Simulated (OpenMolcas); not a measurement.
# Au⁵⁺ among point charges: CASSCF and CASPT2 levels and susceptibility

Aim: the splitting of the states of Au⁵⁺ in the field of 6 point charges, its lowest levels with spin-orbit coupling and its magnetic susceptibility.

The numbers are computed with OpenMolcas 26.06 (state-averaged CASSCF and CASPT2, spin-orbit coupling by RASSI with atomic mean-field integrals), except any that are marked as measured or tabulated.

### Step 1. The atom as given

| Property | Result |
| --- | --- |
| Species | Au⁵⁺ (gold, Z = 79, 74 electrons) |
| Basis | ANO-RCC-VDZP [7s6p4d2f], 59 functions |
| Scalar Hamiltonian | DKH2, point nucleus |
| Inactive shells | 1s 2s 2p 3s 3p 3d 4s 4p 4d 4f 5s 5p |
| Active space | 6 electrons in 5 orbitals (5d) |
| Some configurations of this space | 5d⁶ |
| Orbitals | optimised for each spin and parity, averaged over all roots |

Outer shells as boxes (Hund's rule):

5d6
```
5d [↑↓][↑ ][↑ ][↑ ][↑ ]
```

The ion sits among 6 point charges of -1.7 e arranged as an octahedron (Oh), 2.05 Å from the ion.

Each step is its own input file, run in one work folder so that later steps find the files of earlier ones. Labels, J, g values, rates, χT and fits are worked out afterwards by a script from the matrices that RASSI stores. The input lists half of the charges; inversion (Group=XYZ) makes the rest.

### Step 2. Basis and integrals

a.inp reads:

```
&GATEWAY
Coord
1

Au 0.0 0.0 0.0
Basis=ANO-RCC-VDZP
Group=XYZ
NoMove
AngMom=0.0 0.0 0.0
AMFI
XField
3 Angstrom 0
2.050000 0.000000 0.000000 -1.700000
0.000000 2.050000 0.000000 -1.700000
0.000000 0.000000 2.050000 -1.700000
&SEWARD
```

Launch:

```console
$ OMP_NUM_THREADS=1 MOLCAS_MEM=1689 MOLCAS_PROJECT=a pymolcas a.inp > a.log
```

Standard output:

```text
Basis set label: AU.ANO-RCC...7S6P4D2F.

      Electronic valence basis set:
      ------------------
      Associated Effective Charge  79.000000 au
      Associated Actual Charge     79.000000 au
      Nuclear Model: Point charge

      Shell  nPrim  nBasis  Cartesian Spherical Contaminant
         s      24       7        X
         p      21       6        X
         d      15       4                 X
         f      11       2                 X
                  Relativistic Douglas-Kroll-Hess integrals:
                    - DKH order of Hamiltonian: 2
                    - DKH order of Properties : 0
                  Atomic mean-field integrals
```

### Step 3. Reference wave functions, quintets of even parity, 5 roots

a.inp reads:

```
&RASSCF
FileOrb=start.orb
Symmetry=1
Spin=5
nActEl=6 0 0
Inactive=15 19
Ras2=5 0
CIRoot=5 5 1
SDav=5
CIMx=300
Iter=120 100
PrWF=0.3
OrbListing=Nothing
MaxOrb=0
>>> COPY $Project.JobIph JOB001
```

Launch:

```console
$ OMP_NUM_THREADS=1 MOLCAS_MEM=1689 MOLCAS_PROJECT=a pymolcas a.inp > a.log
```

start.orb holds the contracted functions of the basis, ordered by shell, or the orbitals of the step before.

Standard output, shortened:

```text
[...]
      Number of active orbitals                  5
[...]
      Spin quantum number                      2.0
[...]
      Active orbitals                            5   0
[...]
      Number of CSFs                             5
      Number of root(s) required                 5
[...]
      Convergence after  7 iterations
[...]
      Natural orbitals and occupation numbers for root  1
      sym 1:   1.000000   2.000000   1.000000   1.000000   1.000000
      Natural orbitals and occupation numbers for root  2
      sym 1:   2.000000   1.000000   1.000000   1.000000   1.000000
      Natural orbitals and occupation numbers for root  3
      sym 1:   1.000000   1.000000   1.000000   2.000000   1.000000
::    RASSCF root number  1 Total energy: -19000.83518083
::    RASSCF root number  2 Total energy: -19000.83518083
::    RASSCF root number  3 Total energy: -19000.83518083
::    RASSCF root number  4 Total energy: -19000.81119874
::    RASSCF root number  5 Total energy: -19000.81119874
```

### Step 4. Reference wave functions, triplets of even parity, 45 roots

a.inp reads:

```
&RASSCF
FileOrb=start.orb
Symmetry=1
Spin=3
nActEl=6 0 0
Inactive=15 19
Ras2=5 0
CIRoot=45 45 1
SDav=45
CIMx=300
Iter=120 100
PrWF=0.3
OrbListing=Nothing
MaxOrb=0
>>> COPY $Project.JobIph JOB002
```

Standard output, shortened:

```text
[...]
      Number of active orbitals                  5
[...]
      Spin quantum number                      1.0
[...]
      Active orbitals                            5   0
[...]
      Number of CSFs                            45
      Number of root(s) required                45
[...]
      Convergence after  7 iterations
[...]
      Natural orbitals and occupation numbers for root  1
      sym 1:   1.869003   1.877859   0.141257   1.077528   1.034354
      Natural orbitals and occupation numbers for root  2
      sym 1:   1.082421   1.878047   0.146869   1.864131   1.028532
      Natural orbitals and occupation numbers for root  3
      sym 1:   1.877826   1.076853   1.035160   1.869681   0.140479
::    RASSCF root number  1 Total energy: -19000.75356537
::    RASSCF root number  2 Total energy: -19000.75356537
::    RASSCF root number  3 Total energy: -19000.75356537
[...]
::    RASSCF root number 27 Total energy: -19000.69479235
::    RASSCF root number 28 Total energy: -19000.68743295
::    RASSCF root number 29 Total energy: -19000.68743295
::    RASSCF root number 30 Total energy: -19000.68743295
```

### Step 5. CASSCF: singlets of even parity, 50 roots

a.inp reads:

```
&RASSCF
FileOrb=start.orb
Symmetry=1
Spin=1
nActEl=6 0 0
Inactive=15 19
Ras2=5 0
CIRoot=50 50 1
SDav=50
CIMx=300
Iter=120 100
PrWF=0.3
OrbListing=Nothing
MaxOrb=0
>>> COPY $Project.JobIph JOB003
```

Standard output, shortened:

```text
[...]
      Number of active orbitals                  5
[...]
      Spin quantum number                      0.0
[...]
      Active orbitals                            5   0
[...]
      Number of CSFs                            50
      Number of root(s) required                50
[...]
      Convergence after  6 iterations
[...]
      Natural orbitals and occupation numbers for root  1
      sym 1:   1.922179   1.922179   0.116731   1.922179   0.116731
      Natural orbitals and occupation numbers for root  2
      sym 1:   1.238667   1.707529   0.328853   1.945598   0.779354
      Natural orbitals and occupation numbers for root  3
      sym 1:   1.242279   1.704173   0.332276   1.945346   0.775926
::    RASSCF root number  1 Total energy: -19000.72599704
::    RASSCF root number  2 Total energy: -19000.70980259
::    RASSCF root number  3 Total energy: -19000.70980259
[...]
::    RASSCF root number 27 Total energy: -19000.62757943
::    RASSCF root number 28 Total energy: -19000.62757943
::    RASSCF root number 29 Total energy: -19000.61891358
::    RASSCF root number 30 Total energy: -19000.61233981
```

### Step 6. RASSI: spin-orbit coupling between the states

a.inp reads:

```
&RASSI
NrOfJobIphs=3 5 45 50
1 2 3 4 5
1 2 3 4 5 6 7 8 9 10 11 12 13 14 15 16 17 18 19 20 21 22 23 24 25 26 27
28 29 30 31 32 33 34 35 36 37 38 39 40 41 42 43 44 45
1 2 3 4 5 6 7 8 9 10 11 12 13 14 15 16 17 18 19 20 21 22 23 24 25 26 27
28 29 30 31 32 33 34 35 36 37 38 39 40 41 42 43 44 45 46 47 48 49 50
IphNames
JOB001
JOB002
JOB003
EJob
SpinOrbit
DIPRint=1.0
SOCoupling=1000.0
Subsets=2
Property=9
'ANGMOM' 1 'ANGMOM' 2 'ANGMOM' 3 'MLTPL  1' 1 'MLTPL  1' 2 'MLTPL  1' 3
'AMFI' 1 'AMFI' 2 'AMFI' 3
SOProperty=3
'ANGMOM' 1 'ANGMOM' 2 'ANGMOM' 3
```

Standard output, shortened:

```text
SPIN-FREE ENERGIES:
  (Shifted by EMIN (a.u.) =     -19000.8351808280)
 SF State       Relative EMIN(au)   Rel lowest level(eV)    D:o, cm**(-1)      L_eff
     1             0.0000000000        0.0000000000              0.0000         2.0
     2             0.0000000000        0.0000000000              0.0000         2.0
     3             0.0000000000        0.0000000000              0.0000         2.0
     4             0.0239820857        0.6525857958           5263.4594         2.0
     5             0.0239820857        0.6525857958           5263.4594         2.0
     6             0.0816154551        2.2208696717          17912.5219         4.2
     7             0.0816154551        2.2208696717          17912.5219         4.2
     8             0.0816154551        2.2208696717          17912.5219         4.2
     9             0.0912944883        2.4842495825          20036.8242         4.6
    10             0.0912944883        2.4842495825          20036.8242         4.6
[...]
Eigenvalues of complex Hamiltonian:
   -----------------------------------
  (Shifted by EMIN (a.u.) =     -19000.8351808280)
 SO State       Relative EMIN(au)   Rel lowest level(eV)    D:o, cm**(-1)     J-value
     1            -0.0558363753        0.0000000001              0.0000         3.0
     2            -0.0558363753        0.0000000000              0.0000         3.5
     3            -0.0558363753        0.0000000000              0.0000         3.0
     4            -0.0557097237        0.0034463638             27.7968         3.3
     5            -0.0557097237        0.0034463640             27.7968         3.0
     6            -0.0549695228        0.0235882570            190.2521         3.1
     7            -0.0545479665        0.0350593898            282.7730         2.4
     8            -0.0545479665        0.0350593895            282.7730         3.7
     9            -0.0545479664        0.0350593898            282.7730         3.2
    10            -0.0232772112        0.8859799904           7145.9105         2.0
    11            -0.0232772112        0.8859799903           7145.9105         1.9
[...]
```

These steps: 17 s of run time, 1 thread of AMD EPYC 9R45 (Zen 5), shared host.

Spin-free states, with their symmetry labels:

| state | degeneracy | E (cm-1) | free-ion L (%) |
| --- | --- | --- | --- |
| 5T2 | 3 | 0 | D (100) |
| 5E | 2 | 5263 | D (100) |
| 3T1 | 3 | 17913 | H (64) |
| 3T2 | 3 | 20037 | H (77) |
| 3T1 | 3 | 21847 | H (67) |
| 3E | 2 | 23827 | H (80) |
| 1A1 | 1 | 23963 | I (49) |
| 3T2 | 3 | 24283 | G (74) |
| 3T1 | 3 | 24840 | P (59) |
| 1T1 | 3 | 27517 | I (68) |
| 3T2 | 3 | 27619 | F (73) |
| 3A2 | 1 | 27726 | F (100) |
| 3T1 | 3 | 27804 | H (42) |
| 3E | 2 | 28746 | G (77) |
| 1T2 | 3 | 30799 | I (96) |
| 3A1 | 1 | 30812 | G (100) |
| 3T1 | 3 | 32427 | G (46) |
| 1E | 2 | 32860 | G (66) |
| 1A1 | 1 | 33619 | I (48) |
| 3T2 | 3 | 34005 | D (91) |
| 1T2 | 3 | 34670 | I (72) |
| 1A2 | 1 | 34854 | I (97) |
| 1T1 | 3 | 35206 | G (67) |
| 3E | 2 | 36904 | D (95) |

With spin-orbit coupling:

```json
{"E (cm-1)": "0.0", "Degeneracy": "3", "Label": "T2", "2S+1": "5"}
{"E (cm-1)": "27.8", "Degeneracy": "2", "Label": "E", "2S+1": "5"}
{"E (cm-1)": "190.3", "Degeneracy": "1", "Label": "A1", "2S+1": "5"}
{"E (cm-1)": "282.8", "Degeneracy": "3", "Label": "T1", "2S+1": "5"}
{"E (cm-1)": "7146", "Degeneracy": "3", "Label": "T2", "2S+1": "5"}
{"E (cm-1)": "9246", "Degeneracy": "3", "Label": "T1", "2S+1": "5"}
{"E (cm-1)": "10004", "Degeneracy": "2", "Label": "E", "2S+1": "5"}
{"E (cm-1)": "12244", "Degeneracy": "3", "Label": "T2", "2S+1": "5"}
{"E (cm-1)": "13696", "Degeneracy": "1", "Label": "A2", "2S+1": "5"}
{"E (cm-1)": "15414", "Degeneracy": "1", "Label": "A1", "2S+1": "5"}
{"E (cm-1)": "15496", "Degeneracy": "3", "Label": "T1", "2S+1": "5"}
{"E (cm-1)": "17889", "Degeneracy": "1", "Label": "A1", "2S+1": "3"}
{"E (cm-1)": "19654", "Degeneracy": "3", "Label": "T1", "2S+1": "3"}
{"E (cm-1)": "20176", "Degeneracy": "2", "Label": "E", "2S+1": "3"}
{"E (cm-1)": "23409", "Degeneracy": "3", "Label": "T2", "2S+1": "3"}
{"E (cm-1)": "25374", "Degeneracy": "3", "Label": "T2", "2S+1": "3"}
{"E (cm-1)": "25916", "Degeneracy": "2", "Label": "E", "2S+1": "3"}
{"E (cm-1)": "26191", "Degeneracy": "1", "Label": "A2", "2S+1": "3"}
{"E (cm-1)": "26406", "Degeneracy": "3", "Label": "T1", "2S+1": "3"}
{"E (cm-1)": "26562", "Degeneracy": "3", "Label": "T2", "2S+1": "3"}
{"E (cm-1)": "26950", "Degeneracy": "2", "Label": "E", "2S+1": "3"}
{"E (cm-1)": "27530", "Degeneracy": "3", "Label": "T1", "2S+1": "3"}
{"E (cm-1)": "27744", "Degeneracy": "3", "Label": "T2", "2S+1": "3"}
{"E (cm-1)": "28011", "Degeneracy": "3", "Label": "T1", "2S+1": "3"}
```

The table of states holds 24 of 43 computed; the rest, higher up, is left out.

Powder χT (cm³ K/mol): 3.38 at 2 K, 3.54 at 5 K, 3.75 at 10 K, 3.88 at 20 K, 3.92 at 50 K, 4.18 at 100 K, 4.42 at 150 K, 4.58 at 200 K, 4.68 at 250 K, 4.74 at 300 K.

Orbitals of the lowest block (energies include the constant potential of the surroundings):

| shell | space | energy (hartree) | mean occupation | ⟨r²⟩ (bohr²) |
| --- | --- | --- | --- | --- |
| 1s | inactive | -2975.8989 | 2.000 | 0.000362 |
| 2s | inactive | -531.0200 | 2.000 | 0.00591 |
| 2p | inactive | -461.5337 | 6.000 | 0.00497 |
| 3s | inactive | -127.8160 | 2.000 | 0.0385 |
| 3p | inactive | -107.1862 | 6.000 | 0.0394 |
| 3d | inactive | -83.9719 | 10.000 | 0.0330 |
| 4s | inactive | -29.0387 | 2.000 | 0.187 |
| 4p | inactive | -22.1160 | 6.000 | 0.212 |
| 4d | inactive | -13.3990 | 10.000 | 0.242 |
| 4f | inactive | -3.7388 | 14.000 | 0.294 |
| 5s | inactive | -4.5666 | 2.000 | 0.979 |
| 5p | inactive | -2.5730 | 6.000 | 1.24 |
| 5d | RAS2 |  | 6.000 | 2.03 |

(Part 1 of 2 ends here.)
